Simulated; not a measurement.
# AlGa: a closer look at a trial structure, part 2 of 2

Aim: for this structure of AlGa, compute bands, density of states and charges, tighten the relaxation and compute its phonons.

DFT PBE, scalar-relativistic, plane waves, PAW.

## Step 5: Phonon dispersion

Input file input.yaml:

```yaml
crystal:
  lattice:
    - [4.1260578507, 0.0, 0.0]
    - [-2.0630289254, 3.5732709162, 0.0]
    - [0.0, 0.0, 5.3583885014]
  atoms:
    - { symbol: Al, position: [0.0, 0.0, 0.0] }
    - { symbol: Al, position: [0.0, 0.0, 0.5] }
    - { symbol: Ga, position: [0.3333333333, 0.6666666667, 0.25] }
    - { symbol: Ga, position: [0.6666666667, 0.3333333333, 0.75] }
basis:
  ecutwfc: 420
kpoints:
  mp_grid: { grid: [12, 12, 10] }
hamiltonian:
  xc: pbe
scf:
  occupations: { method: fermi_dirac, width: 0.15 }
output:
  eigenvalues: true
phonons:
  method: dfpt
  eigenvectors: true
  qmesh: [2, 2, 1]
  temperatures: { t_max: 1000, t_step: 100 }
  qpath:
    path:
      - [[0.0, 0.0, 0.0], [0.5, 0.0, 0.0], [0.33333333, 0.33333333, 0.0], [0.0, 0.0, 0.0], [0.0, 0.0, 0.5], [0.5, 0.0, 0.5], [0.33333333, 0.33333333, 0.5], [0.0, 0.0, 0.5]]
      - [[0.5, 0.0, 0.5], [0.5, 0.0, 0.0]]
      - [[0.33333333, 0.33333333, 0.5], [0.33333333, 0.33333333, 0.0]]
    npoints: 8
```

Run with:

```bash
$ dft run input.yaml --threads 1 --pin off --max-ram 2048MiB --backend cpu --events-out ev --progress --plain --runs-dir out
```

Log:

```text
Warning: RAYON_NUM_THREADS=1 ignored (pool sized by the plan → 1); use --threads N
band count auto-derived: 21 (N_el = 32.0; filled up to band 16; 20 by the electrons, moments and atoms)
Engine: dft, aarch64-unknown-linux-gnu
Pseudopotentials: kind: paw
Pseudopotential: Al, paw, valence charge 3, recommended cutoff 420 eV (normal), Al.paw
Pseudopotential: Ga, paw, valence charge 13, recommended cutoff 420 eV (normal), Ga.paw
Functional definition: PBE
  parameter kappa = 0.804
  parameter beta = 0.06672455060314922
  exchange = pbe_x(kappa = kappa, mu = beta*pi^2/3)
  correlation = pbe_c(beta = beta)
Crystal: 4 atoms, lattice volume = 79.002 Å³
Basis set: ecut = 420 eV, 1553 PW (Γ), exchange–correlation on 60×60×72 points (8 copies of the dense FFT grid, shifted against one another)
Bands: 21, of which v1, the nominal top of the filled ones, is band 16 counted from 1 (15 counted from 0)
Symmetry: 24 space group operations
k-points: 114 of 1440
Non-local potential: Al, projectors of the file, l = 0: 2, l = 1: 2, l = 2: 1
Non-local potential: Ga, projectors of the file, l = 0: 2, l = 1: 2, l = 2: 3, l = 3: 1
PAW form: soft (Blöchl's): semilocal exchange-correlation on the pseudo side does not see the compensation charge
PAW one-centre angular grid: Al, 110 points (default); XC on 64 Gauss nodes
PAW one-centre angular grid: Ga, 590 points (default); XC on 64 Gauss nodes
Initial density: superposition of atomic densities (neutral atoms: chi_scale 0, normalization atom), corrected by the library's trained network
Initial wavefunctions: pseudopotential atomic-orbital guess
Functional: x = pbe(κ = 0.804, μ = 0.2195149727645171), c = pbe(β = 0.06672455060314922)
SCF iter   1: F=—  HF=-8640.738836 eV  |F-HF|=—  |Δ(HF+E_count)|=         —  Δρ=1.31e-3  dr2=2.00e-3  ethr=1.77e-3  ⟨swp⟩=5.8  Hψ=11533  notcnv=0
preconditioner: auto → Kerker (q_TF=auto, 2.347 Å⁻¹)  [metal: Δε(μ)=0.010 eV  Ē_g=13.668 eV  σ=0.150 eV  W_gap=0.02  n_scr=22 (ndim 8)  ℏωp=23.6 eV  f_vac=0.000  D(μ)=1.61/eV (n_scr^D=8)]
SCF iter   2: F=—  HF=-8640.737838 eV  |F-HF|=—  |Δ(HF+E_count)|=   9.98e-4  Δρ=1.21e-3  dr2=1.13e-3  ethr=6.23e-6  ⟨swp⟩=2.0  Hψ=4538  notcnv=0
SCF iter   3: F=—  HF=-8640.737829 eV  |F-HF|=—  |Δ(HF+E_count)|=   9.20e-6  Δρ=5.49e-4  dr2=4.26e-4  ethr=3.54e-6  ⟨swp⟩=2.0  Hψ=3534  notcnv=0
SCF iter   4: F=—  HF=-8640.737892 eV  |F-HF|=—  |Δ(HF+E_count)|=   6.35e-5  Δρ=4.47e-4  dr2=6.86e-5  ethr=1.33e-6  ⟨swp⟩=2.0  Hψ=3062  notcnv=0
SCF iter   5: F=—  HF=-8640.737871 eV  |F-HF|=—  |Δ(HF+E_count)|=   2.13e-5  Δρ=1.41e-4  dr2=9.81e-6  ethr=2.15e-7  ⟨swp⟩=2.0  Hψ=3536  notcnv=0
SCF iter   6: F=—  HF=-8640.737871 eV  |F-HF|=—  |Δ(HF+E_count)|=   6.56e-7  Δρ=1.29e-5  dr2=1.01e-7  ethr=3.07e-8  ⟨swp⟩=2.0  Hψ=4202  notcnv=0
SCF iter   7: F=—  HF=-8640.737873 eV  |F-HF|=—  |Δ(HF+E_count)|=   1.82e-6  Δρ=1.15e-5  dr2=5.95e-8  ethr=3.16e-10  ⟨swp⟩=2.0  Hψ=4258  notcnv=0
SCF iter   8: F=—  HF=-8640.737873 eV  |F-HF|=—  |Δ(HF+E_count)|=   1.99e-8  Δρ=5.09e-6  dr2=1.16e-8  ethr=1.86e-10  ⟨swp⟩=2.0  Hψ=3654  notcnv=0
SCF iter   9: F=—  HF=-8640.737873 eV  |F-HF|=—  |Δ(HF+E_count)|=   7.00e-9  Δρ=1.04e-6  dr2=4.30e-10  ethr=3.62e-11  ⟨swp⟩=2.1  Hψ=4084  notcnv=0
SCF iter  10: F=-8640.737873 eV  HF=-8640.737873 eV  |F-HF|=3.64e-12  |Δ(HF+E_count)|=  2.40e-10  Δρ=3.94e-8  dr2=1.14e-12  ethr=1.00e-12  ⟨swp⟩=4.2  Hψ=12374  notcnv=0
SCF 1 converged in 10 iterations: F = -8640.737873 eV  dr2 = 1.14e-12
phonons: the bands overlap, so this run is a metal and interpolates without the dipole-dipole term. If the crystal is really an insulator or semiconductor, its LO-TO splitting is missing
NSCF: frozen V_eff on 114 k-points
NSCF: frozen V_eff on 398 k-points
DFPT response loops at q = (0, 0, 0) (fractional): preconditioner auto → Kerker (q_TF=auto, 2.347 Å⁻¹) (partly filled bands, converged f_vac=0.000); β = 1.00, the filter's whole step (`scf.mixing.beta` (0.50) is not read by the response loops under this deck's `scf.mixing.preconditioner`; to damp them name `kerker` or `kerker_dos`, under which they read `scf.mixing.beta`, and type it under 1.00, their step now; both keys bind the ground state too); Broyden in place of MSR1
NSCF: frozen V_eff on 796 k-points
DFPT response loops at q = (0, -0.5, 0) (fractional): mixed as the last ones told, above
phonons.qmesh, q = [0.0000, -0.5000, 0.0000]: its response loops start from zero, take more passes and end by a threshold: the memory limit or budget leaves too little room for the subspace of the ground state's own states beside the solves, or none could be made (phonons.method)
```

Wall time 11 min (1 thread of Arm Neoverse V2, shared host).

Time ran out before the run ended; nothing from it is used below.

## Step 6: Phonons at the zone centre

input.yaml: that of step 5 with these lines changed.

```diff
@@ -23,9 +23 @@
   eigenvectors: true
-  qmesh: [2, 2, 1]
-  temperatures: { t_max: 1000, t_step: 100 }
-  qpath:
-    path:
-      - [[0.0, 0.0, 0.0], [0.5, 0.0, 0.0], [0.33333333, 0.33333333, 0.0], [0.0, 0.0, 0.0], [0.0, 0.0, 0.5], [0.5, 0.0, 0.5], [0.33333333, 0.33333333, 0.5], [0.0, 0.0, 0.5]]
-      - [[0.5, 0.0, 0.5], [0.5, 0.0, 0.0]]
-      - [[0.33333333, 0.33333333, 0.5], [0.33333333, 0.33333333, 0.0]]
-    npoints: 8
```

Run with:

```bash
$ dft run input.yaml --threads 1 --pin off --max-ram 2048MiB --backend cpu --events-out ev --progress --plain --runs-dir out
```

Log:

```text
Warning: RAYON_NUM_THREADS=1 ignored (pool sized by the plan → 1); use --threads N
band count auto-derived: 21 (N_el = 32.0; filled up to band 16; 20 by the electrons, moments and atoms)
[... 9 set-up lines as earlier in the session ...]
Crystal: 4 atoms, lattice volume = 79.002 Å³
Basis set: ecut = 420 eV, 1553 PW (Γ), exchange–correlation on 60×60×72 points (8 copies of the dense FFT grid, shifted against one another)
Bands: 21, of which v1, the nominal top of the filled ones, is band 16 counted from 1 (15 counted from 0)
[... 1 set-up line as earlier in the session ...]
k-points: 398 of 1440 (irreducible under 2 space group operations, time reversal used)
[... 8 set-up lines as earlier in the session ...]
SCF iter   1: F=—  HF=-8640.738835 eV  |F-HF|=—  |Δ(HF+E_count)|=         —  Δρ=1.31e-3  dr2=1.99e-3  ethr=1.77e-3  ⟨swp⟩=5.8  Hψ=40296  notcnv=0
preconditioner: auto → Kerker (q_TF=auto, 2.347 Å⁻¹)  [metal: Δε(μ)=0.010 eV  Ē_g=13.668 eV  σ=0.150 eV  W_gap=0.02  n_scr=22 (ndim 8)  ℏωp=23.6 eV  f_vac=0.000  D(μ)=1.61/eV (n_scr^D=8)]
SCF iter   2: F=—  HF=-8640.737838 eV  |F-HF|=—  |Δ(HF+E_count)|=   9.97e-4  Δρ=1.21e-3  dr2=1.13e-3  ethr=6.23e-6  ⟨swp⟩=2.0  Hψ=15750  notcnv=0
SCF iter   3: F=—  HF=-8640.737831 eV  |F-HF|=—  |Δ(HF+E_count)|=   7.76e-6  Δρ=5.47e-4  dr2=4.25e-4  ethr=3.54e-6  ⟨swp⟩=2.0  Hψ=12338  notcnv=0
SCF iter   4: F=—  HF=-8640.737893 eV  |F-HF|=—  |Δ(HF+E_count)|=   6.27e-5  Δρ=4.46e-4  dr2=6.85e-5  ethr=1.33e-6  ⟨swp⟩=2.0  Hψ=10755  notcnv=0
SCF iter   5: F=—  HF=-8640.737872 eV  |F-HF|=—  |Δ(HF+E_count)|=   2.12e-5  Δρ=1.40e-4  dr2=9.70e-6  ethr=2.14e-7  ⟨swp⟩=2.0  Hψ=12342  notcnv=0
SCF iter   6: F=—  HF=-8640.737873 eV  |F-HF|=—  |Δ(HF+E_count)|=   1.27e-6  Δρ=1.30e-5  dr2=1.02e-7  ethr=3.03e-8  ⟨swp⟩=2.0  Hψ=14749  notcnv=0
SCF iter   7: F=—  HF=-8640.737873 eV  |F-HF|=—  |Δ(HF+E_count)|=   1.83e-7  Δρ=1.16e-5  dr2=6.08e-8  ethr=3.17e-10  ⟨swp⟩=2.0  Hψ=14888  notcnv=0
SCF iter   8: F=—  HF=-8640.737873 eV  |F-HF|=—  |Δ(HF+E_count)|=   2.08e-8  Δρ=5.08e-6  dr2=1.15e-8  ethr=1.90e-10  ⟨swp⟩=2.0  Hψ=12669  notcnv=0
SCF iter   9: F=—  HF=-8640.737873 eV  |F-HF|=—  |Δ(HF+E_count)|=   7.01e-9  Δρ=9.74e-7  dr2=3.72e-10  ethr=3.60e-11  ⟨swp⟩=2.0  Hψ=14370  notcnv=0
SCF iter  10: F=-8640.737873 eV  HF=-8640.737873 eV  |F-HF|=0.00e0  |Δ(HF+E_count)|=  1.89e-10  Δρ=3.69e-8  dr2=1.02e-12  ethr=1.00e-12  ⟨swp⟩=4.3  Hψ=43423  notcnv=0
SCF 1 converged in 10 iterations: F = -8640.737873 eV  dr2 = 1.02e-12
DFPT response loops at Γ: preconditioner auto → Kerker (q_TF=auto, 2.347 Å⁻¹) (partly filled bands, converged f_vac=0.000); β = 1.00, the filter's whole step (`scf.mixing.beta` (0.50) is not read by the response loops under this deck's `scf.mixing.preconditioner`; to damp them name `kerker` or `kerker_dos`, under which they read `scf.mixing.beta`, and type it under 1.00, their step now; both keys bind the ground state too); Broyden in place of MSR1
the run's response loops start from zero, take more passes and end by a threshold: the memory limit or budget leaves too little room for the subspace of the ground state's own states beside the solves, or none could be made (phonons.method)
```

Wall time 3.7 min (1 thread of Arm Neoverse V2, shared host).

Time ran out before the run ended; nothing from it is used below.

## Step 7: What came out

What follows sums up all 2 parts.

```
                 quantity                 value
                      gap          none (metal)
states at the Fermi level  1.47 per eV per cell
            Bader charges  Al +0.62, Ga -0.62 e
```

It comes out metallic. Of the projected weight within 0.25 eV of the Fermi level, the largest part is Ga 4p (45 %) and Al 3p (33 %). Bader charges reach 0.6 e, so charge transfer in this metal is moderate.
